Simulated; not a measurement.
**CH₈AlBNP: single points with varied inputs**

Aim: run CH₈AlBNP under a spread of inputs, and see what each costs and gives.

The runs use an electronic-structure code, Gaussian basis; the settings change from run to run.

## 1. The geometry

The geometry comes from an earlier relaxation with PBE0-D4 in a triple-zeta def2 set; it is a stationary point, not always the lowest conformer.

13 atoms, charge 0, spin multiplicity 1.

Atoms are counted from 1 here; the program's logs count them from 0.

Bond lengths: C1–B2 1.569 Å, C1–H6 1.093 Å, C1–H7 1.098 Å, C1–H8 1.095 Å, B2–Al3 2.156 Å, B2–N4 1.413 Å, Al3–H9 1.596 Å, Al3–H10 1.603 Å, N4–P5 1.737 Å, N4–H11 1.009 Å, P5–H12 1.421 Å, P5–H13 1.421 Å. Angles: B2–C1–H6 115.5°, B2–C1–H7 109.0°, B2–C1–H8 111.0°, H6–C1–H7 107.6°, H6–C1–H8 108.4°, H7–C1–H8 104.8°, C1–B2–Al3 123.8°, C1–B2–N4 121.5°, Al3–B2–N4 114.7°, B2–Al3–H9 125.1°, B2–Al3–H10 118.5°, H9–Al3–H10 116.5°, B2–N4–P5 131.7°, B2–N4–H11 117.8°, P5–N4–H11 110.6°, N4–P5–H12 99.6°, N4–P5–H13 99.7°, H12–P5–H13 92.7°.

Geometry (Å):

```xyz
13
charge 0, multiplicity 1
C    -1.20674    0.44281   -0.71741
B     0.01467   -0.32228   -0.09729
Al    0.50027   -2.37319   -0.55112
N     0.90125    0.30958    0.80332
P     0.94056    1.92382    1.44294
H    -1.40417    1.43281   -0.29729
H    -1.04105    0.56674   -1.79554
H    -2.12216   -0.15309   -0.64164
H    -0.33447   -3.31783   -1.53026
H     1.79466   -3.02181    0.13664
H     1.67591   -0.23180    1.15810
H     0.71457    2.65786    0.24792
H    -0.41290    2.05158    1.85631
```

## 2. BHLYP/def2-SVP

Options: a grid of angular degree 23, D4 dispersion, the search for lower states set to off.

Input file in.yaml:

```yaml
crystal:
  periodic: [false, false, false]
  atoms:
    - {symbol: C, position_ang: [-1.206742, 0.442814, -0.717406]}
    - {symbol: B, position_ang: [0.014673, -0.322283, -0.097294]}
    - {symbol: Al, position_ang: [0.500274, -2.373191, -0.551117]}
    - {symbol: N, position_ang: [0.901246, 0.309576, 0.803323]}
    - {symbol: P, position_ang: [0.940564, 1.923822, 1.442942]}
    - {symbol: H, position_ang: [-1.404170, 1.432808, -0.297288]}
    - {symbol: H, position_ang: [-1.041053, 0.566742, -1.795539]}
    - {symbol: H, position_ang: [-2.122160, -0.153093, -0.641640]}
    - {symbol: H, position_ang: [-0.334469, -3.317829, -1.530258]}
    - {symbol: H, position_ang: [1.794662, -3.021810, 0.136645]}
    - {symbol: H, position_ang: [1.675908, -0.231797, 1.158101]}
    - {symbol: H, position_ang: [0.714569, 2.657862, 0.247918]}
    - {symbol: H, position_ang: [-0.412903, 2.051579, 1.856313]}
basis:
  gaussian: {orbitals: def2-SVP, final_grid: {core_spheres: 8, valence_spheres: 7, degree: 23}}
hamiltonian: {xc: {name: BHLYP}, dispersion: d4}
scf: {lower_state_search: off}
```

Command:

```sh
$ dft run in.yaml --threads 4 --pin off --events-out ev --progress --plain --max-ram 10444MiB
```

Log:

```text
Functional definition: BHLYP
  name "BHLYP"
  cite "Becke, J. Chem. Phys. 98, 1372 (1993) doi:10.1063/1.464304"
  cite "Becke, Phys. Rev. A 38, 3098 (1988) doi:10.1103/PhysRevA.38.3098"
  cite "Lee, Yang & Parr, Phys. Rev. B 37, 785 (1988) doi:10.1103/PhysRevB.37.785"
  parameter a = 0.5
  exchange = (1 - a)*b88_x + a*exact_x
  correlation = lyp_c
these checks for a lower state are left out or cut short: stability, starts, cluster_reference, orbital_swaps, neighbouring_geometries, increment
1476 factors; their error is unknown
mean field evaluation 1: about -19204.3350 eV, gradient 4.8e1 eV
mean field evaluation 2: about -19204.4640 eV, gradient 4.8e1 eV
mean field evaluation 4: about -19209.7343 eV, gradient 2.4e0 eV
mean field evaluation 8: about -19209.7505 eV, gradient 6.0e-2 eV
mean field evaluation 16: about -19210.1465 eV, gradient 3.1e-5 eV
mean field -19210.14652484 eV, -705.9598636830 hartree, gradient 6.0e-6 eV, S^2 0.000000; 0 other end points of the search recorded, 0 dependent functions left out
reference -19210.14675811 eV, -705.9598722555 hartree; 27, 27 occupied and 91, 91 virtual orbitals, 1476 factors
Total energy: -19210.51664007 eV, -705.9734651666 hartree
Checks for a lower state left out: stability, starts, cluster_reference, orbital_swaps, neighbouring_geometries, increment
```

Run time: 0.55 s. Hardware: 4 threads of Arm Neoverse V2, shared host.

## 3. wB97X-V/x2c-TZVPPall

Options: high accuracy.

in.yaml, as its differences from that of step 2:

```diff
@@ -17,4 +17,5 @@
 basis:
-  gaussian: {orbitals: def2-SVP, final_grid: {core_spheres: 8, valence_spheres: 7, degree: 23}}
-hamiltonian: {xc: {name: BHLYP}, dispersion: d4}
-scf: {lower_state_search: off}
+  gaussian: {orbitals: x2c-TZVPPall}
+hamiltonian: {xc: {name: wB97X-V}}
+accuracy: high
+output: {forces: true}
```

The command is unchanged.

Log, shortened:

```text
Functional definition: wB97X-V
  name "wB97X-V"
  cite "Mardirossian & Head-Gordon, Phys. Chem. Chem. Phys. 16, 9904 (2014) doi:10.1039/C3CP54374A"
  cite "Becke, J. Chem. Phys. 107, 8554 (1997) doi:10.1063/1.475007"
  cite "Vydrov & Van Voorhis, J. Chem. Phys. 133, 244103 (2010) doi:10.1063/1.3521275"
[...]
      + integral(e_c_pw_opposite_spin*poly(b97_u_opposite, cos0, cos1)) + vv10(b, c)
5174 factors; integrals over basis functions are off by at most 3.6e-8 eV
649 factors; integrals over basis functions are off by at most 2.2e-9 eV
[...]
mean field -19253.77747097 eV, -707.5632713790 hartree, gradient 6.1e-8 eV, S^2 0.000000; 0 other end points of the search recorded, 0 dependent functions left out
[...]
reference -19253.77747074 eV, -707.5632713705 hartree; 27, 27 occupied and 262, 262 virtual orbitals, 5174 factors
Total energy: -19253.77747074 eV, -707.5632713705 hartree
[...]
Atom 3 at     0.901246     0.309576     0.803323 Å, force     0.157467     0.107246     0.155954 eV/Å
Atom 4 at     0.940564     1.923822     1.442942 Å, force    -0.128654     0.085163    -0.056237 eV/Å
Atom 5 at    -1.404170     1.432808    -0.297288 Å, force    -0.016053     0.005979    -0.003976 eV/Å
Atom 6 at    -1.041053     0.566742    -1.795539 Å, force     0.011255     0.004634    -0.013982 eV/Å
Atom 7 at    -2.122160    -0.153093    -0.641640 Å, force    -0.016813    -0.010018     0.009742 eV/Å
Atom 8 at    -0.334469    -3.317829    -1.530258 Å, force     0.032799     0.036377     0.039072 eV/Å
Atom 9 at     1.794662    -3.021810     0.136645 Å, force    -0.050915     0.025295    -0.025830 eV/Å
Atom 10 at     1.675908    -0.231797     1.158101 Å, force     0.001918    -0.015400    -0.005025 eV/Å
Atom 11 at     0.714569     2.657862     0.247918 Å, force     0.033343    -0.032737     0.066512 eV/Å
Atom 12 at    -0.412903     2.051579     1.856313 Å, force     0.082566    -0.007330    -0.002645 eV/Å
Dipole moment:    -0.068236     0.228603     0.035376 e Å
```

Run time: 70 s. Hardware: 4 threads of Arm Neoverse V2, shared host; peak memory 3.1 GiB.

Largest force 0.255 eV/Å, dipole 1.16 D.

## 4. PBEsol/6-31G*

Set apart from the defaults: atoms shaken by 0.08 Å, D3(BJ) with three-body dispersion, high accuracy, the search for lower states set to off.

Input file in.yaml:

```yaml
crystal:
  periodic: [false, false, false]
  atoms:
    - {symbol: C, position_ang: [-1.172258, 0.412681, -0.706600]}
    - {symbol: B, position_ang: [-0.065310, -0.305114, -0.131263]}
    - {symbol: Al, position_ang: [0.418029, -2.422553, -0.553885]}
    - {symbol: N, position_ang: [0.898044, 0.362457, 0.817163]}
    - {symbol: P, position_ang: [0.991441, 1.902681, 1.596229]}
    - {symbol: H, position_ang: [-1.413718, 1.533888, -0.438247]}
    - {symbol: H, position_ang: [-1.163446, 0.533551, -1.955765]}
    - {symbol: H, position_ang: [-2.126816, -0.133559, -0.690611]}
    - {symbol: H, position_ang: [-0.335012, -3.315412, -1.617756]}
    - {symbol: H, position_ang: [1.750262, -2.992354, 0.133148]}
    - {symbol: H, position_ang: [1.641887, -0.224543, 1.154438]}
    - {symbol: H, position_ang: [0.702042, 2.740862, 0.105990]}
    - {symbol: H, position_ang: [-0.393342, 2.026986, 1.782298]}
basis:
  gaussian: {orbitals: "6-31G*"}
hamiltonian: {xc: {name: PBEsol}, dispersion: d3bjatm}
accuracy: high
scf: {lower_state_search: off}
```

Same command.

Log, shortened:

```text
Functional definition: PBEsol
  name "PBEsol"
  cite "Perdew et al., Phys. Rev. Lett. 100, 136406 (2008) doi:10.1103/PhysRevLett.100.136406"
  cite "Perdew, Burke & Ernzerhof, Phys. Rev. Lett. 77, 3865 (1996) doi:10.1103/PhysRevLett.77.3865"
  parent pbesol
[...]
2314 factors; integrals over basis functions are off by at most 4.1e-9 eV
[...]
mean field -19160.33174095 eV, -704.1292041404 hartree, gradient 2.1e-8 eV, S^2 0.000000; 0 other end points of the search recorded, 0 dependent functions left out
reference -19160.33174558 eV, -704.1292043108 hartree; 27, 27 occupied and 72, 72 virtual orbitals, 2314 factors
Total energy: -19160.46114650 eV, -704.1339597068 hartree
Checks for a lower state left out: stability, starts, cluster_reference, orbital_swaps, neighbouring_geometries, increment
```

Run time: 1.9 s. Hardware: 4 threads of Arm Neoverse V2, shared host.

## 5. RPBE/cc-pVDZ

Options: atoms shaken by 0.03 Å, D3(BJ) with three-body dispersion.

Input file in.yaml:

```yaml
crystal:
  periodic: [false, false, false]
  atoms:
    - {symbol: C, position_ang: [-1.202034, 0.423526, -0.741887]}
    - {symbol: B, position_ang: [0.018223, -0.374264, -0.126846]}
    - {symbol: Al, position_ang: [0.538430, -2.400139, -0.511371]}
    - {symbol: N, position_ang: [0.889473, 0.298562, 0.838890]}
    - {symbol: P, position_ang: [0.961033, 1.918368, 1.440534]}
    - {symbol: H, position_ang: [-1.397296, 1.426916, -0.293752]}
    - {symbol: H, position_ang: [-1.051536, 0.590475, -1.811207]}
    - {symbol: H, position_ang: [-2.126028, -0.113191, -0.627659]}
    - {symbol: H, position_ang: [-0.358717, -3.354435, -1.538410]}
    - {symbol: H, position_ang: [1.759678, -3.016021, 0.183344]}
    - {symbol: H, position_ang: [1.644719, -0.238771, 1.145917]}
    - {symbol: H, position_ang: [0.705430, 2.605938, 0.237859]}
    - {symbol: H, position_ang: [-0.400359, 2.042904, 1.915143]}
basis:
  gaussian: {orbitals: cc-pVDZ}
hamiltonian: {xc: {name: RPBE}, dispersion: d3bjatm}
output: {forces: true}
```

Launched as before.

Log, shortened:

```text
Functional definition: RPBE
  name "RPBE"
  cite "Hammer, Hansen & Nørskov, Phys. Rev. B 59, 7413 (1999) doi:10.1103/PhysRevB.59.7413"
  cite "Perdew, Burke & Ernzerhof, Phys. Rev. Lett. 77, 3865 (1996) doi:10.1103/PhysRevLett.77.3865"
[...]
1511 factors; their error is unknown
[...]
mean field -19218.09034249 eV, -706.2517935970 hartree, gradient 4.9e-6 eV, S^2 0.000000; 0 other end points of the search recorded, 0 dependent functions left out
[...]
reference -19218.09039027 eV, -706.2517953528 hartree; 27, 27 occupied and 91, 91 virtual orbitals, 1511 factors
Total energy: -19219.61446862 eV, -706.3078041991 hartree
Atom 0 at    -1.202034     0.423526    -0.741887 Å, force     0.769777     0.814465     0.684692 eV/Å
Atom 1 at     0.018223    -0.374264    -0.126846 Å, force     0.350650     1.131251     0.836543 eV/Å
[...]
Atom 3 at     0.889473     0.298562     0.838890 Å, force    -2.202857    -0.648786    -1.966748 eV/Å
Atom 4 at     0.961033     1.918368     1.440534 Å, force     0.232224     0.566857     1.063951 eV/Å
Atom 5 at    -1.397296     1.426916    -0.293752 Å, force     0.254472    -0.104765     0.008971 eV/Å
Atom 6 at    -1.051536     0.590475    -1.811207 Å, force     0.037818    -0.043333    -0.683716 eV/Å
Atom 7 at    -2.126028    -0.113191    -0.627659 Å, force    -1.035294    -0.832968    -0.066027 eV/Å
Atom 8 at    -0.358717    -3.354435    -1.538410 Å, force     0.302347     0.199052     0.298867 eV/Å
Atom 9 at     1.759678    -3.016021     0.183344 Å, force     0.957200    -0.529681     0.521288 eV/Å
Atom 10 at     1.644719    -0.238771     1.145917 Å, force     1.843855    -1.179143     0.899101 eV/Å
Atom 11 at     0.705430     2.605938     0.237859 Å, force    -0.252396     0.434128    -0.629796 eV/Å
Atom 12 at    -0.400359     2.042904     1.915143 Å, force    -0.034271     0.092407    -0.069087 eV/Å
Dipole moment:    -0.004235     0.252573     0.072275 e Å
```

It took 1.3 s on 4 threads of Arm Neoverse V2, shared host.

Largest force 3.024 eV/Å, dipole 1.26 D.

## 6. HF/pcseg-2

This run has atoms shaken by 0.15 Å.

Input file in.yaml:

```yaml
crystal:
  periodic: [false, false, false]
  atoms:
    - {symbol: C, position_ang: [-1.141781, 0.607783, -0.705949]}
    - {symbol: B, position_ang: [0.249067, -0.314178, 0.005095]}
    - {symbol: Al, position_ang: [0.309403, -2.463011, -0.408559]}
    - {symbol: N, position_ang: [0.965992, 0.204862, 0.823341]}
    - {symbol: P, position_ang: [1.120155, 1.919862, 1.295720]}
    - {symbol: H, position_ang: [-1.330608, 1.659587, -0.307396]}
    - {symbol: H, position_ang: [-1.079632, 0.817920, -2.274211]}
    - {symbol: H, position_ang: [-2.115380, -0.061643, -0.776586]}
    - {symbol: H, position_ang: [-0.387922, -3.369809, -1.474966]}
    - {symbol: H, position_ang: [1.700403, -2.950554, 0.050087]}
    - {symbol: H, position_ang: [1.537286, -0.229279, 1.011799]}
    - {symbol: H, position_ang: [0.424922, 2.748372, 0.072562]}
    - {symbol: H, position_ang: [-0.353317, 2.055858, 1.731487]}
basis:
  gaussian: {orbitals: pcseg-2}
hamiltonian: {xc: {name: HF}}
output: {forces: true}
```

Same command.

Log, shortened:

```text
Functional definition: HF
  name "HF"
  cite "Fock, Z. Phys. 61, 126 (1930) doi:10.1007/BF01340294"
  parent pbe
[...]
1755 factors; their error is unknown
[...]
mean field -19159.16102213 eV, -704.0861810176 hartree, gradient 2.6e-5 eV, S^2 0.000000; 0 other end points of the search recorded, 0 dependent functions left out
[...]
reference -19159.16102213 eV, -704.0861810176 hartree; 27, 27 occupied and 243, 243 virtual orbitals, 1755 factors
Total energy: -19159.16102213 eV, -704.0861810176 hartree
Atom 0 at    -1.141781     0.607783    -0.705949 Å, force    -0.503111    -0.860884    -3.416755 eV/Å
Atom 1 at     0.249067    -0.314178     0.005095 Å, force   -12.100542    -4.345790   -10.261134 eV/Å
Atom 2 at     0.309403    -2.463011    -0.408559 Å, force     0.671327     0.905047    -0.763073 eV/Å
Atom 3 at     0.965992     0.204862     0.823341 Å, force   -14.551572    23.826636    -0.084417 eV/Å
Atom 4 at     1.120155     1.919862     1.295720 Å, force    -4.512310     1.141886    -1.512772 eV/Å
Atom 5 at    -1.330608     1.659587    -0.307396 Å, force    -0.074769    -1.999327    -0.849487 eV/Å
Atom 6 at    -1.079632     0.817920    -2.274211 Å, force     0.318397    -0.550698     4.736628 eV/Å
Atom 7 at    -2.115380    -0.061643    -0.776586 Å, force     2.167796     1.783626     0.627376 eV/Å
Atom 8 at    -0.387922    -3.369809    -1.474966 Å, force    -0.501929    -0.130755     0.089092 eV/Å
Atom 9 at     1.700403    -2.950554     0.050087 Å, force     0.567354    -0.688419     0.505834 eV/Å
Atom 10 at     1.537286    -0.229279     1.011799 Å, force    23.755913   -16.940425     8.871012 eV/Å
Atom 11 at     0.424922     2.748372     0.072562 Å, force     2.272021    -1.816879     1.711855 eV/Å
Atom 12 at    -0.353317     2.055858     1.731487 Å, force     2.491424    -0.324018     0.345840 eV/Å
Dipole moment:     0.023321     0.128526     0.470617 e Å
```

It took 3.3 s on 4 threads of Arm Neoverse V2, shared host; peak memory 0.85 GiB.

Largest force 30.496 eV/Å, dipole 2.35 D.

## 7. B2PLYP/aug-pcseg-2

Input file in.yaml:

```yaml
crystal:
  periodic: [false, false, false]
  atoms:
    - {symbol: C, position_ang: [-1.206742, 0.442814, -0.717406]}
    - {symbol: B, position_ang: [0.014673, -0.322283, -0.097294]}
    - {symbol: Al, position_ang: [0.500274, -2.373191, -0.551117]}
    - {symbol: N, position_ang: [0.901246, 0.309576, 0.803323]}
    - {symbol: P, position_ang: [0.940564, 1.923822, 1.442942]}
    - {symbol: H, position_ang: [-1.404170, 1.432808, -0.297288]}
    - {symbol: H, position_ang: [-1.041053, 0.566742, -1.795539]}
    - {symbol: H, position_ang: [-2.122160, -0.153093, -0.641640]}
    - {symbol: H, position_ang: [-0.334469, -3.317829, -1.530258]}
    - {symbol: H, position_ang: [1.794662, -3.021810, 0.136645]}
    - {symbol: H, position_ang: [1.675908, -0.231797, 1.158101]}
    - {symbol: H, position_ang: [0.714569, 2.657862, 0.247918]}
    - {symbol: H, position_ang: [-0.412903, 2.051579, 1.856313]}
basis:
  gaussian: {orbitals: aug-pcseg-2}
hamiltonian: {xc: {name: B2PLYP}}
output: {forces: true}
```

Launched as before.

Log, shortened:

```text
Functional definition: B2PLYP
  name "B2PLYP"
  cite "Grimme, J. Chem. Phys. 124, 034108 (2006) doi:10.1063/1.2148954"
  cite "Becke, Phys. Rev. A 38, 3098 (1988) doi:10.1103/PhysRevA.38.3098"
  cite "Lee, Yang & Parr, Phys. Rev. B 37, 785 (1988) doi:10.1103/PhysRevB.37.785"
[...]
2565 factors; integrals over basis functions are off by at most 1.0e-3 eV
[...]
mean field -19205.44141999 eV, -705.7869542690 hartree, gradient 3.5e-6 eV, S^2 0.000000; 0 other end points of the search recorded, 0 dependent functions left out
13 core orbitals not correlated: weight in the atoms' cores, before any rotation towards them, 1.000 or more for the frozen orbitals, at most 0.000 for the correlated occupied ones
reference -19205.44165236 eV, -705.7869628082 hartree; 14, 14 occupied and 395, 395 virtual orbitals, 2565 factors
second order -24.05461456 eV of doubles, -0.00000000 eV of singles
[...]
Atom 3 at     0.901246     0.309576     0.803323 Å, force     0.132490    -0.131622     0.047181 eV/Å
Atom 4 at     0.940564     1.923822     1.442942 Å, force    -0.145762     0.303163     0.013900 eV/Å
Atom 5 at    -1.404170     1.432808    -0.297288 Å, force     0.002226    -0.117632    -0.061464 eV/Å
Atom 6 at    -1.041053     0.566742    -1.795539 Å, force    -0.019338    -0.000974     0.101900 eV/Å
Atom 7 at    -2.122160    -0.153093    -0.641640 Å, force     0.083718     0.068685    -0.002093 eV/Å
Atom 8 at    -0.334469    -3.317829    -1.530258 Å, force     0.071541     0.079987     0.084480 eV/Å
Atom 9 at     1.794662    -3.021810     0.136645 Å, force    -0.111387     0.054350    -0.058275 eV/Å
Atom 10 at     1.675908    -0.231797     1.158101 Å, force    -0.038069     0.024029    -0.017935 eV/Å
Atom 11 at     0.714569     2.657862     0.247918 Å, force     0.037476    -0.056658     0.112128 eV/Å
Atom 12 at    -0.412903     2.051579     1.856313 Å, force     0.129330    -0.007445    -0.020425 eV/Å
Dipole moment:    -0.063988     0.229126     0.039322 e Å
```

Run time: 55 s. Hardware: 4 threads of Arm Neoverse V2, shared host; peak memory 2.7 GiB.

Largest force 0.337 eV/Å, dipole 1.16 D.

## 8. B97M-V/cc-pVTZ

This run has coordinates scaled by 1.25, finite nuclei.

Input file in.yaml:

```yaml
crystal:
  periodic: [false, false, false]
  atoms:
    - {symbol: C, position_ang: [-1.508427, 0.553517, -0.896758]}
    - {symbol: B, position_ang: [0.018341, -0.402853, -0.121618]}
    - {symbol: Al, position_ang: [0.625342, -2.966489, -0.688896]}
    - {symbol: N, position_ang: [1.126558, 0.386970, 1.004153]}
    - {symbol: P, position_ang: [1.175705, 2.404778, 1.803678]}
    - {symbol: H, position_ang: [-1.755212, 1.791011, -0.371610]}
    - {symbol: H, position_ang: [-1.301316, 0.708428, -2.244423]}
    - {symbol: H, position_ang: [-2.652699, -0.191366, -0.802050]}
    - {symbol: H, position_ang: [-0.418086, -4.147287, -1.912823]}
    - {symbol: H, position_ang: [2.243327, -3.777263, 0.170806]}
    - {symbol: H, position_ang: [2.094885, -0.289746, 1.447626]}
    - {symbol: H, position_ang: [0.893212, 3.322327, 0.309898]}
    - {symbol: H, position_ang: [-0.516128, 2.564474, 2.320391]}
basis:
  gaussian: {orbitals: cc-pVTZ, nuclear_model: gaussian}
hamiltonian: {xc: {name: B97M-V}}
```

Same command.

Log, shortened:

```text
Functional definition: B97M-V
  name "B97M-V"
  cite "Mardirossian & Head-Gordon, J. Chem. Phys. 142, 074111 (2015) doi:10.1063/1.4907719"
  cite "Becke, J. Chem. Phys. 107, 8554 (1997) doi:10.1063/1.475007"
  cite "Vydrov & Van Voorhis, J. Chem. Phys. 133, 244103 (2010) doi:10.1063/1.3521275"
  # Of w^i u^j: cxij and so on, Table III.
[...]
  gx(w, u) = cx00 + cx01*u + cx02*u^2 + (cx10 + cx11*u)*w
  gss(w, u) = css00 + css02*u^2 + css10*w + (css32*w^3 + css42*w^4)*u^2
  gos(w, u) = cos00 + cos01*u + cos03*u^3 + cos10*w + cos32*w^3*u^2
[...]
      + integral(e_c_pw_mod_opposite_spin*gos(b97_w_opposite, b97_u_opposite)) + vv10(b, c)
1569 factors; their error is unknown
[...]
mean field -19207.07741973 eV, -705.8470761505 hartree, gradient 5.1e-5 eV, S^2 0.000000; 0 other end points of the search recorded, 0 dependent functions left out
reference -19207.07750857 eV, -705.8470794151 hartree; 27, 27 occupied and 243, 243 virtual orbitals, 1569 factors
Total energy: -19207.07750857 eV, -705.8470794151 hartree
```

Run time: 10 s. Hardware: 4 threads of Arm Neoverse V2, shared host.

(Part 1 of 2 ends here.)
